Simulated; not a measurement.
**C3H11NO3Ti: a spread of methods and bases**

Aim: run C3H11NO3Ti under a spread of inputs, and see what each costs and gives.

Program: an electronic-structure code, Gaussian basis. Level of theory: the settings change from run to run. These are calculated values, not measurements.

## Step 1: The molecule

The geometry comes from an earlier relaxation with PBE0-D4 in a triple-zeta def2 set; it is a stationary point, not always the lowest conformer.

19 atoms, charge 0, spin multiplicity 1.

Atoms are counted from 1 here; the program's logs count them from 0.

Bond lengths: C1–C2 1.514 Å, C1–H9 1.091 Å, C1–H10 1.092 Å, C1–H11 1.094 Å, C2–N3 1.444 Å, C2–H12 1.102 Å, C2–H13 1.102 Å, N3–C4 1.447 Å, N3–Ti5 1.880 Å, C4–H14 1.092 Å, C4–H15 1.099 Å, C4–H16 1.099 Å, Ti5–O6 1.806 Å, Ti5–O7 1.815 Å, Ti5–O8 1.817 Å, O6–H17 0.958 Å, O7–H18 0.957 Å, O8–H19 0.957 Å. Angles: C2–C1–H9 111.4°, C2–C1–H10 109.8°, C2–C1–H11 111.1°, H9–C1–H10 108.5°, H9–C1–H11 108.0°, H10–C1–H11 107.8°, C1–C2–N3 114.3°, C1–C2–H12 109.4°, C1–C2–H13 109.3°, N3–C2–H12 109.3°, N3–C2–H13 108.6°, H12–C2–H13 105.8°, C2–N3–C4 112.1°, C2–N3–Ti5 132.0°, C4–N3–Ti5 115.9°, N3–C4–H14 111.1°, N3–C4–H15 111.1°, N3–C4–H16 111.1° and more.

## Step 2: B2GP-PLYP/6-31G*

Input file in.yaml:

```yaml
crystal:
  periodic: [false, false, false]
  atoms:
    - {symbol: C, position_ang: [-2.157958, 0.435512, 0.114371]}
    - {symbol: C, position_ang: [-1.317793, -0.452603, -0.777959]}
    - {symbol: N, position_ang: [0.098656, -0.403131, -0.500694]}
    - {symbol: C, position_ang: [0.844511, -1.339755, -1.313603]}
    - {symbol: Ti, position_ang: [1.105458, 0.605293, 0.725831]}
    - {symbol: O, position_ang: [0.347270, 2.204804, 1.085802]}
    - {symbol: O, position_ang: [2.771885, 0.798717, 0.032643]}
    - {symbol: O, position_ang: [1.198847, -0.314711, 2.290146]}
    - {symbol: H, position_ang: [-1.883672, 1.485017, 0.001934]}
    - {symbol: H, position_ang: [-3.213946, 0.323768, -0.139875]}
    - {symbol: H, position_ang: [-2.036602, 0.164989, 1.167338]}
    - {symbol: H, position_ang: [-1.491510, -0.181029, -1.831267]}
    - {symbol: H, position_ang: [-1.658945, -1.495530, -0.677635]}
    - {symbol: H, position_ang: [1.914153, -1.280699, -1.101460]}
    - {symbol: H, position_ang: [0.709114, -1.130568, -2.383922]}
    - {symbol: H, position_ang: [0.515448, -2.372646, -1.131436]}
    - {symbol: H, position_ang: [0.042075, 2.553881, 1.923650]}
    - {symbol: H, position_ang: [3.359183, 1.554323, 0.056509]}
    - {symbol: H, position_ang: [0.811828, -1.160133, 2.516126]}
basis:
  gaussian: {orbitals: "6-31G*"}
hamiltonian: {xc: {name: B2GP-PLYP}}
output: {forces: true}
```

Launch:

```sh
dft run in.yaml --threads 4 --pin off --events-out ev --progress --plain --max-ram 66560MiB --backend cpu
```

Output (excerpt; [...] marks lines left out):

```text
Functional definition: B2GP-PLYP
  name "B2GP-PLYP"
  cite "Karton, Tarnopolsky, Lamère, Schatz & Martin, J. Phys. Chem. A 112, 12868 (2008) doi:10.1021/jp801805p"
  cite "Becke, Phys. Rev. A 38, 3098 (1988) doi:10.1103/PhysRevA.38.3098"
  cite "Lee, Yang & Parr, Phys. Rev. B 37, 785 (1988) doi:10.1103/PhysRevB.37.785"
[...]
1667 factors; integrals over basis functions are off by at most 9.5e-4 eV
[...]
mean field -34001.60474904 eV, -1249.5359274117 hartree, gradient 2.6e-6 eV, S^2 0.000000; 0 other end points of the search recorded, 0 dependent functions left out
12 core orbitals not correlated: weight in the atoms' cores, before any rotation towards them, 1.000 or more for the frozen orbitals, at most 0.000 for the correlated occupied ones
reference -34001.60492395 eV, -1249.5359338395 hartree; 29, 29 occupied and 122, 122 virtual orbitals, 1667 factors
second order -46.55426840 eV of doubles, -0.00000000 eV of singles
[...]
Total energy: -34018.36446057 eV, -1250.1518354505 hartree
Atom 0 at    -2.157958     0.435512     0.114371 Å, force    -0.124583     0.189048     0.157788 eV/Å
Atom 1 at    -1.317793    -0.452603    -0.777959 Å, force    -0.245399    -0.161482    -0.245985 eV/Å
Atom 2 at     0.098656    -0.403131    -0.500694 Å, force     0.100317     0.193640     0.248462 eV/Å
Atom 3 at     0.844511    -1.339755    -1.313603 Å, force     0.267306    -0.280872    -0.256146 eV/Å
Atom 4 at     1.105458     0.605293     0.725831 Å, force     0.094965     0.083428     0.104262 eV/Å
Atom 5 at     0.347270     2.204804     1.085802 Å, force     0.137899    -0.172063    -0.417463 eV/Å
Atom 6 at     2.771885     0.798717     0.032643 Å, force    -0.295442    -0.370253    -0.027755 eV/Å
Atom 7 at     1.198847    -0.314711     2.290146 Å, force     0.178818     0.403969    -0.067093 eV/Å
Atom 8 at    -1.883672     1.485017     0.001934 Å, force     0.012490    -0.044847     0.004117 eV/Å
Atom 9 at    -3.213946     0.323768    -0.139875 Å, force    -0.000517    -0.002996    -0.002918 eV/Å
Atom 10 at    -2.036602     0.164989     1.167338 Å, force    -0.005702    -0.011567    -0.032768 eV/Å
Atom 11 at    -1.491510    -0.181029    -1.831267 Å, force     0.008428    -0.000296     0.037303 eV/Å
Atom 12 at    -1.658945    -1.495530    -0.677635 Å, force     0.008159     0.037996     0.004461 eV/Å
Atom 13 at     1.914153    -1.280699    -1.101460 Å, force    -0.051744     0.029656     0.002075 eV/Å
Atom 14 at     0.709114    -1.130568    -2.383922 Å, force    -0.010888     0.001771     0.034377 eV/Å
Atom 15 at     0.515448    -2.372646    -1.131436 Å, force    -0.000519     0.031204     0.000121 eV/Å
Atom 16 at     0.042075     2.553881     1.923650 Å, force    -0.126550     0.110579     0.363431 eV/Å
Atom 17 at     3.359183     1.554323     0.056509 Å, force     0.216033     0.326510     0.030788 eV/Å
Atom 18 at     0.811828    -1.160133     2.516126 Å, force    -0.163071    -0.363425     0.062943 eV/Å
Dipole moment:    -0.292795    -0.096825     0.041311 e Å
```

Run time: 13 s. Hardware: 4 threads of AMD EPYC 7R13, shared host; peak memory 0.86 GiB.

Largest force 0.474 eV/Å, dipole 1.49 D.

## Step 3: r2SCAN0/ANO-RCC-VTZP

Set apart from the defaults: coordinates scaled by 1.05, high accuracy.

Input file in.yaml:

```yaml
crystal:
  periodic: [false, false, false]
  atoms:
    - {symbol: C, position_ang: [-2.265856, 0.457288, 0.120090]}
    - {symbol: C, position_ang: [-1.383683, -0.475233, -0.816857]}
    - {symbol: N, position_ang: [0.103588, -0.423287, -0.525729]}
    - {symbol: C, position_ang: [0.886736, -1.406743, -1.379284]}
    - {symbol: Ti, position_ang: [1.160731, 0.635558, 0.762122]}
    - {symbol: O, position_ang: [0.364634, 2.315044, 1.140092]}
    - {symbol: O, position_ang: [2.910479, 0.838652, 0.034275]}
    - {symbol: O, position_ang: [1.258790, -0.330447, 2.404653]}
    - {symbol: H, position_ang: [-1.977855, 1.559268, 0.002031]}
    - {symbol: H, position_ang: [-3.374643, 0.339956, -0.146869]}
    - {symbol: H, position_ang: [-2.138433, 0.173239, 1.225705]}
    - {symbol: H, position_ang: [-1.566085, -0.190080, -1.922830]}
    - {symbol: H, position_ang: [-1.741893, -1.570306, -0.711517]}
    - {symbol: H, position_ang: [2.009860, -1.344734, -1.156533]}
    - {symbol: H, position_ang: [0.744569, -1.187097, -2.503118]}
    - {symbol: H, position_ang: [0.541220, -2.491278, -1.188008]}
    - {symbol: H, position_ang: [0.044178, 2.681575, 2.019833]}
    - {symbol: H, position_ang: [3.527142, 1.632039, 0.059335]}
    - {symbol: H, position_ang: [0.852419, -1.218140, 2.641933]}
basis:
  gaussian: {orbitals: ANO-RCC-VTZP}
hamiltonian: {xc: {name: r2SCAN0}}
accuracy: high
output: {forces: true}
```

Launch:

```sh
dft run in.yaml --threads 4 --pin off --events-out ev --progress --plain --max-ram 66560MiB --backend cuda --devices 0, --max-vram 37GiB
```

Output (excerpt; [...] marks lines left out):

```text
Functional definition: r2SCAN0
  name "r2SCAN0"
  cite "Bursch, Neugebauer, Ehlert & Grimme, J. Chem. Phys. 156, 134105 (2022) doi:10.1063/5.0086040"
  cite "Furness, Kaplan, Ning, Perdew & Sun, J. Phys. Chem. Lett. 11, 8208 (2020) doi:10.1021/acs.jpclett.0c02405"
  cite "Furness, Kaplan, Ning, Perdew & Sun, J. Phys. Chem. Lett. 11, 9248 (2020) doi:10.1021/acs.jpclett.0c03077"
  parent r2scan
[...]
8381 factors; integrals over basis functions are off by at most 3.8e-9 eV
[...]
mean field -34162.12131063 eV, -1255.4348022482 hartree, gradient 3.6e-8 eV, S^2 0.000000; 0 other end points of the search recorded, 0 dependent functions left out
[...]
reference -34162.12131398 eV, -1255.4348023711 hartree; 41, 41 occupied and 382, 382 virtual orbitals, 8381 factors
Total energy: -34162.12131398 eV, -1255.4348023711 hartree
Relativity: scalar
[...]
Atom 9 at    -3.374643     0.339956    -0.146869 Å, force     1.753559     0.128208     0.356019 eV/Å
Atom 10 at    -2.138433     0.173239     1.225705 Å, force    -0.151858     0.398742    -1.724396 eV/Å
Atom 11 at    -1.566085    -0.190080    -1.922830 Å, force     0.354047    -0.374305     1.720243 eV/Å
Atom 12 at    -1.741893    -1.570306    -0.711517 Å, force     0.613440     1.679947    -0.090962 eV/Å
Atom 13 at     2.009860    -1.344734    -1.156533 Å, force    -1.779847     0.009326    -0.251875 eV/Å
Atom 14 at     0.744569    -1.187097    -2.503118 Å, force     0.163654    -0.266271     1.765878 eV/Å
Atom 15 at     0.541220    -2.491278    -1.188008 Å, force     0.474760     1.713806    -0.229619 eV/Å
Atom 16 at     0.044178     2.681575     2.019833 Å, force     0.840158    -1.053137    -2.106330 eV/Å
Atom 17 at     3.527142     1.632039     0.059335 Å, force    -1.642435    -1.893042     0.021225 eV/Å
Atom 18 at     0.852419    -1.218140     2.641933 Å, force     0.948128     2.199275    -0.743595 eV/Å
Dipole moment:    -0.337848    -0.131917    -0.038270 e Å
```

Wall time 1.7 min (1 × H100 (card shared with other runs) with 4 threads of AMD EPYC 7R13, shared host); peak host memory 3 GiB.

Largest force 2.508 eV/Å, dipole 1.75 D.

## Step 4: wB97X-V/def2-SVP

This run has charge +1, multiplicity 2, high accuracy.

Input file in.yaml:

```yaml
crystal:
  periodic: [false, false, false]
  atoms:
    - {symbol: C, position_ang: [-2.157958, 0.435512, 0.114371]}
    - {symbol: C, position_ang: [-1.317793, -0.452603, -0.777959]}
    - {symbol: N, position_ang: [0.098656, -0.403131, -0.500694]}
    - {symbol: C, position_ang: [0.844511, -1.339755, -1.313603]}
    - {symbol: Ti, position_ang: [1.105458, 0.605293, 0.725831]}
    - {symbol: O, position_ang: [0.347270, 2.204804, 1.085802]}
    - {symbol: O, position_ang: [2.771885, 0.798717, 0.032643]}
    - {symbol: O, position_ang: [1.198847, -0.314711, 2.290146]}
    - {symbol: H, position_ang: [-1.883672, 1.485017, 0.001934]}
    - {symbol: H, position_ang: [-3.213946, 0.323768, -0.139875]}
    - {symbol: H, position_ang: [-2.036602, 0.164989, 1.167338]}
    - {symbol: H, position_ang: [-1.491510, -0.181029, -1.831267]}
    - {symbol: H, position_ang: [-1.658945, -1.495530, -0.677635]}
    - {symbol: H, position_ang: [1.914153, -1.280699, -1.101460]}
    - {symbol: H, position_ang: [0.709114, -1.130568, -2.383922]}
    - {symbol: H, position_ang: [0.515448, -2.372646, -1.131436]}
    - {symbol: H, position_ang: [0.042075, 2.553881, 1.923650]}
    - {symbol: H, position_ang: [3.359183, 1.554323, 0.056509]}
    - {symbol: H, position_ang: [0.811828, -1.160133, 2.516126]}
basis:
  gaussian: {orbitals: def2-SVP}
total_charge: 1
magnetization: {spin_polarized: true, initial_magnetization: 1}
hamiltonian: {xc: {name: wB97X-V}}
accuracy: high
output: {forces: true}
```

Launch:

```sh
dft run in.yaml --threads 4 --pin off --events-out ev --progress --plain --max-ram 66560MiB --backend cpu
```

Output (excerpt; [...] marks lines left out):

```text
Functional definition: wB97X-V
  name "wB97X-V"
  cite "Mardirossian & Head-Gordon, Phys. Chem. Chem. Phys. 16, 9904 (2014) doi:10.1039/C3CP54374A"
  cite "Becke, J. Chem. Phys. 107, 8554 (1997) doi:10.1063/1.475007"
  cite "Vydrov & Van Voorhis, J. Chem. Phys. 133, 244103 (2010) doi:10.1063/1.3521275"
[...]
      + integral(e_c_pw_opposite_spin*poly(b97_u_opposite, cos0, cos1)) + vv10(b, c)
4594 factors; integrals over basis functions are off by at most 1.9e-8 eV
625 factors; integrals over basis functions are off by at most 2.5e-9 eV
[...]
mean field -34015.64974191 eV, -1250.0520713798 hartree, gradient 8.1e-8 eV, S^2 0.755151; 0 other end points of the search recorded, 0 dependent functions left out
[...]
reference -34015.64974146 eV, -1250.0520713632 hartree; 41, 40 occupied and 143, 144 virtual orbitals, 4594 factors
Total energy: -34015.64974146 eV, -1250.0520713632 hartree
[...]
Atom 9 at    -3.213946     0.323768    -0.139875 Å, force    -0.263109    -0.048685    -0.078800 eV/Å
Atom 10 at    -2.036602     0.164989     1.167338 Å, force    -0.020731    -0.112167     0.317256 eV/Å
Atom 11 at    -1.491510    -0.181029    -1.831267 Å, force     0.245913    -0.055122    -0.348817 eV/Å
Atom 12 at    -1.658945    -1.495530    -0.677635 Å, force     0.166265    -0.327616    -0.123430 eV/Å
Atom 13 at     1.914153    -1.280699    -1.101460 Å, force     0.316578     0.085789     0.089075 eV/Å
Atom 14 at     0.709114    -1.130568    -2.383922 Å, force    -0.223304     0.130521    -0.212457 eV/Å
Atom 15 at     0.515448    -2.372646    -1.131436 Å, force    -0.278421    -0.153253     0.063503 eV/Å
Atom 16 at     0.042075     2.553881     1.923650 Å, force    -0.195853     0.322447     0.522837 eV/Å
Atom 17 at     3.359183     1.554323     0.056509 Å, force     0.448556     0.440817    -0.048473 eV/Å
Atom 18 at     0.811828    -1.160133     2.516126 Å, force    -0.101637    -0.514964     0.485059 eV/Å
Dipole moment:    -0.521578    -0.525597    -0.468912 e Å
```

Wall time 92 s (4 threads of AMD EPYC 7R13, shared host); peak memory 2.8 GiB.

Largest force 6.113 eV/Å, ⟨S²⟩ 0.755.

## Step 5: rPW86-PBE/pcseg-2

Options: atoms shaken by 0.15 Å, a point charge of 1.00 e beside it, high accuracy.

Input file in.yaml:

```yaml
crystal:
  periodic: [false, false, false]
  atoms:
    - {symbol: C, position_ang: [-1.938944, 0.325131, 0.557175]}
    - {symbol: C, position_ang: [-1.380423, -0.487702, -0.856544]}
    - {symbol: N, position_ang: [0.244194, -0.657498, -0.579047]}
    - {symbol: C, position_ang: [0.791818, -1.191951, -1.432259]}
    - {symbol: Ti, position_ang: [1.063184, 0.668983, 1.037533]}
    - {symbol: O, position_ang: [0.446746, 2.150298, 1.129646]}
    - {symbol: O, position_ang: [2.710441, 0.514695, 0.243437]}
    - {symbol: O, position_ang: [1.379047, -0.526573, 2.194188]}
    - {symbol: H, position_ang: [-1.906321, 1.472931, 0.015838]}
    - {symbol: H, position_ang: [-3.154876, 0.384972, -0.259590]}
    - {symbol: H, position_ang: [-2.119405, 0.189996, 0.976130]}
    - {symbol: H, position_ang: [-1.541431, -0.152869, -1.961818]}
    - {symbol: H, position_ang: [-1.632801, -1.715123, -0.957809]}
    - {symbol: H, position_ang: [1.719714, -1.276624, -1.297376]}
    - {symbol: H, position_ang: [0.713905, -1.373091, -2.324280]}
    - {symbol: H, position_ang: [0.527053, -2.362193, -0.711794]}
    - {symbol: H, position_ang: [-0.015756, 2.601403, 1.866923]}
    - {symbol: H, position_ang: [3.342401, 1.384738, 0.121783]}
    - {symbol: H, position_ang: [0.835030, -0.874119, 2.514161]}
basis:
  gaussian: {orbitals: pcseg-2, point_charges: [{charge: 1.00, position_ang: [5.880, 0.559, -0.232]}]}
hamiltonian: {xc: {name: rPW86-PBE}}
accuracy: high
```

Launch:

```sh
dft run in.yaml --threads 4 --pin off --events-out ev --progress --plain --max-ram 66560MiB --backend cuda --devices 0, --max-vram 37GiB
```

Output:

```text
Functional definition: rPW86-PBE
  name "rPW86-PBE"
  cite "Murray, Lee & Langreth, J. Chem. Theory Comput. 5, 2754 (2009) doi:10.1021/ct900365q"
  cite "Perdew, Burke & Ernzerhof, Phys. Rev. Lett. 77, 3865 (1996) doi:10.1103/PhysRevLett.77.3865"
  parent pbe
  exchange = rpw86_x
  correlation = pbe_c
7983 factors; integrals over basis functions are off by at most 1.2e-7 eV
mean field evaluation 1: about -33970.8475 eV, gradient 1.9e2 eV
mean field evaluation 2: about -33221.1317 eV, gradient 5.8e2 eV
mean field evaluation 4: about -33849.7303 eV, gradient 3.4e2 eV
mean field evaluation 8: about -34040.6343 eV, gradient 3.8e0 eV
mean field evaluation 16: about -34040.7277 eV, gradient 9.5e-8 eV
mean field evaluation 32: about -34040.1607 eV, gradient 6.3e0 eV
mean field -34040.72773338 eV, -1250.9736705678 hartree, gradient 1.9e-8 eV, S^2 0.000000; 5 other end points of the search recorded, 0 dependent functions left out
reference -34040.72775352 eV, -1250.9736713078 hartree; 41, 41 occupied and 379, 379 virtual orbitals, 7983 factors
Total energy: -34040.72775352 eV, -1250.9736713078 hartree
```

Wall time 13 s (1 × H100 (card shared with other runs) with 4 threads of AMD EPYC 7R13, shared host); peak host memory 2.1 GiB.

## Step 6: wB97X-V/def2-SVP

This run has charge -1, multiplicity 2, restricted open-shell orbitals, a point charge of 2.00 e beside it, high accuracy.

Input file in.yaml:

```yaml
crystal:
  periodic: [false, false, false]
  atoms:
    - {symbol: C, position_ang: [-2.157958, 0.435512, 0.114371]}
    - {symbol: C, position_ang: [-1.317793, -0.452603, -0.777959]}
    - {symbol: N, position_ang: [0.098656, -0.403131, -0.500694]}
    - {symbol: C, position_ang: [0.844511, -1.339755, -1.313603]}
    - {symbol: Ti, position_ang: [1.105458, 0.605293, 0.725831]}
    - {symbol: O, position_ang: [0.347270, 2.204804, 1.085802]}
    - {symbol: O, position_ang: [2.771885, 0.798717, 0.032643]}
    - {symbol: O, position_ang: [1.198847, -0.314711, 2.290146]}
    - {symbol: H, position_ang: [-1.883672, 1.485017, 0.001934]}
    - {symbol: H, position_ang: [-3.213946, 0.323768, -0.139875]}
    - {symbol: H, position_ang: [-2.036602, 0.164989, 1.167338]}
    - {symbol: H, position_ang: [-1.491510, -0.181029, -1.831267]}
    - {symbol: H, position_ang: [-1.658945, -1.495530, -0.677635]}
    - {symbol: H, position_ang: [1.914153, -1.280699, -1.101460]}
    - {symbol: H, position_ang: [0.709114, -1.130568, -2.383922]}
    - {symbol: H, position_ang: [0.515448, -2.372646, -1.131436]}
    - {symbol: H, position_ang: [0.042075, 2.553881, 1.923650]}
    - {symbol: H, position_ang: [3.359183, 1.554323, 0.056509]}
    - {symbol: H, position_ang: [0.811828, -1.160133, 2.516126]}
basis:
  gaussian: {orbitals: def2-SVP, point_charges: [{charge: 2.00, position_ang: [5.908, 0.580, 0.547]}]}
total_charge: -1
magnetization: {spin_polarized: false, initial_magnetization: 1}
hamiltonian: {xc: {name: wB97X-V}}
accuracy: high
output: {forces: true}
```

Launch:

```sh
dft run in.yaml --threads 4 --pin off --events-out ev --progress --plain --max-ram 66560MiB --backend cpu
```

Output (excerpt; [...] marks lines left out):

```text
Functional definition: wB97X-V
  name "wB97X-V"
  cite "Mardirossian & Head-Gordon, Phys. Chem. Chem. Phys. 16, 9904 (2014) doi:10.1039/C3CP54374A"
  cite "Becke, J. Chem. Phys. 107, 8554 (1997) doi:10.1063/1.475007"
  cite "Vydrov & Van Voorhis, J. Chem. Phys. 133, 244103 (2010) doi:10.1063/1.3521275"
[...]
      + integral(e_c_pw_opposite_spin*poly(b97_u_opposite, cos0, cos1)) + vv10(b, c)
4591 factors; integrals over basis functions are off by at most 1.9e-8 eV
625 factors; integrals over basis functions are off by at most 2.5e-9 eV
[...]
mean field -34030.73480263 eV, -1250.6064371361 hartree, gradient 5.9e-8 eV, S^2 0.750000; 2 other end points of the search recorded, 0 dependent functions left out
[...]
reference -34030.73480308 eV, -1250.6064371527 hartree; 42, 41 occupied and 142, 143 virtual orbitals, 4591 factors
Total energy: -34030.73480308 eV, -1250.6064371527 hartree
[...]
Atom 9 at    -3.213946     0.323768    -0.139875 Å, force    -0.336173    -0.027240    -0.067965 eV/Å
Atom 10 at    -2.036602     0.164989     1.167338 Å, force     0.080671    -0.088912     0.358439 eV/Å
Atom 11 at    -1.491510    -0.181029    -1.831267 Å, force    -0.045503     0.079986    -0.286433 eV/Å
Atom 12 at    -1.658945    -1.495530    -0.677635 Å, force    -0.104447    -0.284762     0.033373 eV/Å
Atom 13 at     1.914153    -1.280699    -1.101460 Å, force     0.324874     0.068785     0.058059 eV/Å
Atom 14 at     0.709114    -1.130568    -2.383922 Å, force    -0.014392     0.058960    -0.332031 eV/Å
Atom 15 at     0.515448    -2.372646    -1.131436 Å, force    -0.079296    -0.341817     0.054186 eV/Å
Atom 16 at     0.042075     2.553881     1.923650 Å, force    -0.163148     0.132201     0.299624 eV/Å
Atom 17 at     3.359183     1.554323     0.056509 Å, force     3.166234     0.977652     0.700912 eV/Å
Atom 18 at     0.811828    -1.160133     2.516126 Å, force    -0.262666    -0.202348     0.056544 eV/Å
Dipole moment:    -3.216813    -1.239672     0.073085 e Å
```

Run time: 1.9 min. Hardware: 4 threads of AMD EPYC 7R13, shared host; peak memory 2.7 GiB.

Largest force 3.387 eV/Å.

(Part 1 of 2 ends here.)
